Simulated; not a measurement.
# TbAs: how well frozen cores do, part 2 of 2

Aim: solve TbAs at one geometry with full-potential LAPW and PAW on the default files, and see where they agree. These runs are one point of a series: no spin polarisation.

DFT PBE; a database cell (COD). The steps go on from the part before.

## 3. PAW on the default files

input.yaml reads:

```yaml
crystal:
  lattice:
    - [0.0, 2.9135, 2.9135]
    - [2.9135, 0.0, 2.9135]
    - [2.9135, 2.9135, 0.0]
  atoms:
    - { symbol: Tb, position: [0.0, 0.0, 0.0] }
    - { symbol: As, position: [0.5, 0.5, 0.5] }
kpoints:
  mp_grid: { grid: [11, 11, 11] }
scf:
  occupations: { method: fermi_dirac, width: 0.03 }
hamiltonian:
  xc: pbe
  pseudopotentials: { kind: paw }
output:
  forces: true
  stress: true
  eigenvalues: true
  efg: { contact_densities: true }
```

Standard output:

```text
band count auto-derived: 23 (N_el = 34.0; filled up to band 17; 21 by the electrons, moments and atoms)
Tb: output.efg is read without spin–orbit coupling, which moves field gradients at and beside such atoms by some per cent and up to a factor of two; PAW files take it under magnetization.noncollinear and magnetization.spin_orbit
Engine: dft
Pseudopotentials: kind: paw
Pseudopotential: Tb, paw, valence charge 19, recommended cutoff 420 eV (normal)
Pseudopotential: As, paw, valence charge 15, recommended cutoff 420 eV (normal)
Functional definition: PBE
  parameter kappa = 0.804
  parameter beta = 0.06672455060314922
  exchange = pbe_x(kappa = kappa, mu = beta*pi^2/3)
  correlation = pbe_c(beta = beta)
Crystal: 2 atoms, lattice volume = 49.462 Å³
Basis set: ecut = 420 eV, 941 PW (Γ), exchange–correlation on 60×60×60 points (8 copies of the dense FFT grid, shifted against one another)
Bands: 23, of which v1, the nominal top of the filled ones, is band 17 counted from 1 (16 counted from 0)
Symmetry: 48 space group operations
Space group: Fm-3m (ITA 225), of the structure as read, at distance tolerance 3.7e-5 Å
k-points: 56 of 1331
Non-local potential: Tb, projectors of the file, l = 0: 3, l = 1: 2, l = 2: 2, l = 3: 3
Non-local potential: As, projectors of the file, l = 0: 2, l = 1: 2, l = 2: 3, l = 3: 1
PAW form: soft (Blöchl's): semilocal exchange-correlation on the pseudo side does not see the compensation charge
PAW one-centre angular grid: Tb, 590 points (default); XC on 64 Gauss nodes
PAW one-centre angular grid: As, 590 points (default); XC on 64 Gauss nodes
Initial density: superposition of atomic densities (neutral atoms: chi_scale 0, normalization atom), corrected by the library's trained network
Initial wavefunctions: pseudopotential atomic-orbital guess
Functional: x = pbe(κ = 0.804, μ = 0.2195149727645171), c = pbe(β = 0.06672455060314922)
SCF iter   1: F=—  HF=-14797.054050 eV  |F-HF|=—  |Δ(HF+E_count)|=         —  Δρ=2.81e-3  dr2=1.86e-3  ethr=1.77e-3  ⟨swp⟩=6.0  Hψ=5382  notcnv=0
preconditioner: auto → Kerker (q_TF=auto, 2.563 Å⁻¹)  [metal: Δε(μ)=0.001 eV  Ē_g=8.943 eV  σ=0.030 eV  W_gap=0.01  n_scr=14 (ndim 8)  ℏωp=24.8 eV  f_vac=0.000  D(μ)=59.09/eV (n_scr^D=2684)]
SCF iter   2: F=—  HF=-14797.055364 eV  |F-HF|=—  |Δ(HF+E_count)|=   1.31e-3  Δρ=4.56e-3  dr2=1.99e-3  ethr=5.46e-6  ⟨swp⟩=2.0  Hψ=2517  notcnv=0
SCF iter   3: F=—  HF=-14797.055384 eV  |F-HF|=—  |Δ(HF+E_count)|=   2.00e-5  Δρ=3.85e-3  dr2=1.40e-3  ethr=5.46e-6  ⟨swp⟩=1.0  Hψ=1285  notcnv=0  defer=1
SCF iter   4: F=—  HF=-14797.055089 eV  |F-HF|=—  |Δ(HF+E_count)|=   2.96e-4  Δρ=2.29e-3  dr2=5.81e-4  ethr=4.13e-6  ⟨swp⟩=1.0  Hψ=1285  notcnv=0
SCF iter   5: F=—  HF=-14797.055495 eV  |F-HF|=—  |Δ(HF+E_count)|=   4.06e-4  Δρ=2.21e-3  dr2=4.16e-4  ethr=1.71e-6  ⟨swp⟩=1.0  Hψ=1285  notcnv=0  defer=2
SCF iter   6: F=—  HF=-14797.056881 eV  |F-HF|=—  |Δ(HF+E_count)|=   1.39e-3  Δρ=2.28e-3  dr2=3.56e-4  ethr=1.22e-6  ⟨swp⟩=1.2  Hψ=1416  notcnv=0  defer=1
SCF iter   7: F=—  HF=-14797.057478 eV  |F-HF|=—  |Δ(HF+E_count)|=   5.98e-4  Δρ=2.46e-3  dr2=4.21e-4  ethr=1.05e-6  ⟨swp⟩=1.0  Hψ=1285  notcnv=0  defer=2
SCF iter   8: F=—  HF=-14797.057042 eV  |F-HF|=—  |Δ(HF+E_count)|=   4.37e-4  Δρ=2.35e-3  dr2=3.87e-4  ethr=1.05e-6  ⟨swp⟩=1.0  Hψ=1285  notcnv=0  defer=2
SCF iter   9: F=—  HF=-14797.056148 eV  |F-HF|=—  |Δ(HF+E_count)|=   8.93e-4  Δρ=2.02e-3  dr2=3.31e-4  ethr=1.05e-6  ⟨swp⟩=2.2  Hψ=1910  notcnv=0  defer=2
SCF iter  10: F=—  HF=-14797.054679 eV  |F-HF|=—  |Δ(HF+E_count)|=   1.47e-3  Δρ=1.75e-3  dr2=2.55e-4  ethr=9.74e-7  ⟨swp⟩=2.0  Hψ=1513  notcnv=0  defer=1
SCF iter  11: F=—  HF=-14797.051945 eV  |F-HF|=—  |Δ(HF+E_count)|=   2.73e-3  Δρ=1.24e-3  dr2=1.02e-4  ethr=7.49e-7  ⟨swp⟩=2.7  Hψ=1969  notcnv=0  defer=2
SCF iter  12: F=—  HF=-14797.049902 eV  |F-HF|=—  |Δ(HF+E_count)|=   2.04e-3  Δρ=5.73e-4  dr2=5.94e-5  ethr=3.01e-7  ⟨swp⟩=2.0  Hψ=2292  notcnv=0  defer=2
SCF iter  13: F=—  HF=-14797.049928 eV  |F-HF|=—  |Δ(HF+E_count)|=   2.55e-5  Δρ=7.00e-4  dr2=1.12e-4  ethr=1.75e-7  ⟨swp⟩=2.0  Hψ=2209  notcnv=0  defer=2
SCF iter  14: F=—  HF=-14797.049889 eV  |F-HF|=—  |Δ(HF+E_count)|=   3.84e-5  Δρ=5.54e-4  dr2=7.24e-5  ethr=1.75e-7  ⟨swp⟩=1.0  Hψ=1285  notcnv=0  defer=2
SCF iter  15: F=—  HF=-14797.049823 eV  |F-HF|=—  |Δ(HF+E_count)|=   6.69e-5  Δρ=7.47e-5  dr2=6.22e-7  ethr=1.75e-7  ⟨swp⟩=1.0  Hψ=1285  notcnv=0  defer=2
SCF iter  16: F=—  HF=-14797.049820 eV  |F-HF|=—  |Δ(HF+E_count)|=   2.77e-6  Δρ=1.98e-5  dr2=4.96e-8  ethr=2.94e-10  ⟨swp⟩=3.9  Hψ=5873  notcnv=0
SCF iter  17: F=—  HF=-14797.049819 eV  |F-HF|=—  |Δ(HF+E_count)|=   4.11e-7  Δρ=2.16e-5  dr2=5.64e-8  ethr=1.46e-10  ⟨swp⟩=5.7  Hψ=5515  notcnv=0
SCF iter  18: F=-14797.049819 eV  HF=-14797.049819 eV  |F-HF|=5.67e-8  |Δ(HF+E_count)|=   4.59e-8  Δρ=1.10e-5  dr2=2.42e-8  ethr=1.46e-10  ⟨swp⟩=5.0  Hψ=4807  notcnv=0
SCF 1 converged in 18 iterations: F = -14797.049819 eV  dr2 = 2.42e-8
Following the negative reading down, search 1: the free energy F (with its fill's electron-count term) along its direction. At the converged state itself: F - F(close) = -1.819e-11 eV
  point 1 (+, 4.0e-4 eV away): F - F(close) = -1.943e-5 eV
  point 2 (+, 1.6e-3 eV away): F - F(close) = -8.084e-5 eV
  point 3 (+, 6.4e-3 eV away): F - F(close) = -3.280e-4 eV
  point 4 (+, 2.6e-2 eV away): F - F(close) = -1.277e-3 eV
  point 5 (+, 1.0e-1 eV away): F - F(close) = -4.383e-3 eV
  point 6 (+, 4.1e-1 eV away): F - F(close) = -1.030e-2 eV
  point 7 (+, 1.6e0 eV away): F - F(close) = +1.046e-2 eV
  point 8 (-, 2.6e-2 eV away): F - F(close) = -1.150e-3 eV
  point 9 (-, 1.0e-1 eV away): F - F(close) = -2.862e-3 eV
  point 10 (-, 4.1e-1 eV away): F - F(close) = +7.117e-3 eV
Initial density: handed on by an earlier stage of this run
Initial wavefunctions: those handed on with the density
iter 1 solved again at ethr=2.56e-3 eV; its pass at ethr=3.10e-3 eV (dr2=8.71e-1 eV) is discarded
SCF iter   1: F=—  HF=-14797.133791 eV  |F-HF|=—  |Δ(HF+E_count)|=         —  Δρ=4.50e-2  dr2=8.56e-1  ethr=2.56e-3  ⟨swp⟩=1.0  Hψ=6409  notcnv=0
preconditioner: auto → Kerker (q_TF=auto, 2.563 Å⁻¹)  [metal: Δε(μ)=0.001 eV  Ē_g=9.003 eV  σ=0.030 eV  W_gap=0.01  n_scr=14 (ndim 8)  ℏωp=24.8 eV  f_vac=0.000  D(μ)=48.35/eV (n_scr^D=1988)]
SCF iter   2: F=—  HF=-14797.157934 eV  |F-HF|=—  |Δ(HF+E_count)|=   2.41e-2  Δρ=3.40e-2  dr2=3.23e-1  ethr=2.52e-3  ⟨swp⟩=1.4  Hψ=1341  notcnv=0
SCF iter   3: F=—  HF=-14797.093267 eV  |F-HF|=—  |Δ(HF+E_count)|=   6.47e-2  Δρ=2.39e-2  dr2=2.33e-1  ethr=9.51e-4  ⟨swp⟩=1.0  Hψ=1320  notcnv=0
SCF iter   4: F=—  HF=-14797.075266 eV  |F-HF|=—  |Δ(HF+E_count)|=   1.80e-2  Δρ=7.23e-3  dr2=1.88e-2  ethr=6.87e-4  ⟨swp⟩=1.5  Hψ=1346  notcnv=0
SCF iter   5: F=—  HF=-14797.074414 eV  |F-HF|=—  |Δ(HF+E_count)|=   8.52e-4  Δρ=4.39e-3  dr2=2.53e-3  ethr=5.52e-5  ⟨swp⟩=2.0  Hψ=1844  notcnv=0
SCF iter   6: F=—  HF=-14797.074522 eV  |F-HF|=—  |Δ(HF+E_count)|=   1.08e-4  Δρ=3.28e-3  dr2=9.01e-4  ethr=7.44e-6  ⟨swp⟩=1.4  Hψ=1335  notcnv=0
SCF iter   7: F=—  HF=-14797.074652 eV  |F-HF|=—  |Δ(HF+E_count)|=   1.29e-4  Δρ=2.10e-3  dr2=3.59e-4  ethr=2.65e-6  ⟨swp⟩=1.0  Hψ=1283  notcnv=0
SCF iter   8: F=—  HF=-14797.074704 eV  |F-HF|=—  |Δ(HF+E_count)|=   5.21e-5  Δρ=1.29e-3  dr2=1.76e-4  ethr=1.06e-6  ⟨swp⟩=1.0  Hψ=1283  notcnv=0
SCF iter   9: F=—  HF=-14797.074633 eV  |F-HF|=—  |Δ(HF+E_count)|=   7.10e-5  Δρ=2.80e-4  dr2=2.86e-5  ethr=5.19e-7  ⟨swp⟩=1.0  Hψ=1284  notcnv=0  defer=1
SCF iter  10: F=—  HF=-14797.074628 eV  |F-HF|=—  |Δ(HF+E_count)|=   4.43e-6  Δρ=6.84e-5  dr2=1.27e-6  ethr=8.40e-8  ⟨swp⟩=1.0  Hψ=1283  notcnv=0  defer=2
SCF iter  11: F=—  HF=-14797.074628 eV  |F-HF|=—  |Δ(HF+E_count)|=   1.27e-7  Δρ=1.36e-5  dr2=8.19e-8  ethr=2.94e-10  ⟨swp⟩=4.1  Hψ=5868  notcnv=0
SCF iter  12: F=-14797.074628 eV  HF=-14797.074628 eV  |F-HF|=3.97e-8  |Δ(HF+E_count)|=   1.40e-8  Δρ=7.62e-6  dr2=3.34e-8  ethr=2.41e-10  ⟨swp⟩=5.5  Hψ=5357  notcnv=0
SCF 2 converged in 12 iterations: F = -14797.074628 eV  dr2 = 3.34e-8
The result is that of the SCF that stage 1 started: 0.025 eV lower in free energy than the state whose close was followed first; 18 iterations were spent on what was left
SCF converged after 12 iterations
Free energy (F): -14797.074628 eV
Harris-Foulkes:  -14797.074628 eV  (|F-HF|=3.97e-8)
Internal energy: -14796.955975 eV  (E = F + TS)
E sigma→0 (E₀):  -14797.015301 eV
Entropy (-TS):   -0.118654 eV (-59.327 meV/atom)
Fermi energy:    11.607791 eV
--- Per-component energies (eV) ---
  E_band       = -185.753284
  E_kinetic    = 456.778603
  E_local      = -4392.840041  (includes V_loc(G=0)·N_el)
  E_nonlocal   = 7.107466
  E_hartree    = 2041.996847
  E_xc         = -268.147621
  E_vxc        = -283.996849  (∫ρ·V_xc dr)
  E_paw        = -8554.648990  (= ΣΔE_a)
  E_vpaw       = -56.798760  (= ΣTr[D̂ρ^β])
  E_aug_tail   = 0.000004  (compensation charges beyond the density's cutoff)
  E_ewald      = -4087.202242
  E_smearing   = -0.118654  (= −TS)
  E_closure    = 0.000000  (closes the sum)
  Σ components = -14797.074628   (vs F -14797.074628, Δ=0.00e0)
--- Forces (eV/Å), atoms counted from 1 ---
  atom   1  Tb    -0.00000000     0.00000000     0.00000000
  atom   2  As     0.00000000    -0.00000000    -0.00000000
  max |Σ_I F_I| component: 1.58e-30 eV/Å
--- Stress (GPa, compression-positive) ---
        0.815254       0.000000       0.000000
       -0.000000       0.815254       0.000000
        0.000000      -0.000000       0.815254
  P = ⅓ Tr σ = 0.8153 GPa (8.153 kbar)
--- PAW observables at the nuclei: V_zz in 10²¹ V/m², potentials from the cell's mean, atoms counted from 1 ---
  atom   1  Tb V_zz =    -0.000000   η = 0.0000   by run symmetry: forbidden
            electrostatic potential = -12064.475154 V   contact ρ = 4319492.251798 e/Å³
  atom   2  As V_zz =    +0.000000   η = 0.0000   by run symmetry: forbidden
            electrostatic potential = -4519.383121 V   contact ρ = 235493.993579 e/Å³
--- Band table (eV; the first three rows and the last of 56) ---
  k-point 0: bands = ["-31.5827", "-22.6265", "-22.6265", "-22.6131", "-22.6131", "-22.6131", "-8.6094", "-8.6094", "-8.6094", "1.0196", "11.0502", "11.0502", "11.0502", "11.5349", "11.5349", "11.5349", "11.5930", "13.1902", "13.1902", "13.1902", "13.9988", "13.9988", "13.9988"]
  k-point 1: bands = ["-31.5817", "-22.6265", "-22.6265", "-22.6130", "-22.6130", "-22.6130", "-8.6352", "-8.6108", "-8.6108", "1.1196", "10.8699", "11.0078", "11.0078", "11.5248", "11.5248", "11.5352", "11.5937", "12.5151", "12.7380", "12.7380", "14.2103", "14.2103", "14.2880"]
  k-point 2: bands = ["-31.5792", "-22.6267", "-22.6267", "-22.6130", "-22.6129", "-22.6129", "-8.7031", "-8.6147", "-8.6147", "1.3991", "10.1905", "10.8581", "10.8581", "11.5010", "11.5010", "11.5360", "11.5934", "11.9249", "12.1556", "12.1556", "14.5044", "14.6418", "14.6418"]
  k-point 55: bands = ["-31.5675", "-22.6266", "-22.6251", "-22.6127", "-22.6125", "-22.6118", "-8.7808", "-8.7745", "-8.7027", "2.1942", "9.5124", "9.8780", "10.1269", "11.4584", "11.4627", "11.5799", "11.5828", "11.6148", "11.6527", "11.7012", "15.0614", "15.8404", "16.7601"]
```

Wall time 20 s (1 thread, shared host).

Result: pressure 0.82 GPa; no gap.

## 4. Comparison

| method | pressure (GPa) | SCF cycles, all passes |
| --- | --- | --- |
| LAPW | 0.85 | 22 |
| PAW | 0.82 | 30 |

## 5. What came out

The summary covers parts 1 to 2.

```
  quantity                    value
  pressure  LAPW 0.85, PAW 0.82 GPa
gap (LAPW)                     none
```

At this geometry the cell is under compression of 0.9 GPa, so it would expand if let go. There is no gap at this level: the crystal is a metal or semimetal here, or the functional closes a real gap. Spin-orbit coupling is left out of this run, though the cell holds Tb; it can open or close small gaps. Within 0.3 eV of the Fermi level the largest projected share is Tb 4f (97 %). PAW lies -0.04 GPa from LAPW in pressure. LAPW took about 1.9 times as long as PAW (38 s against 20 s, on a shared host and with the outputs that each input asks for). No U acts on the open f shell, so these are results of the method and may differ from the real material's.
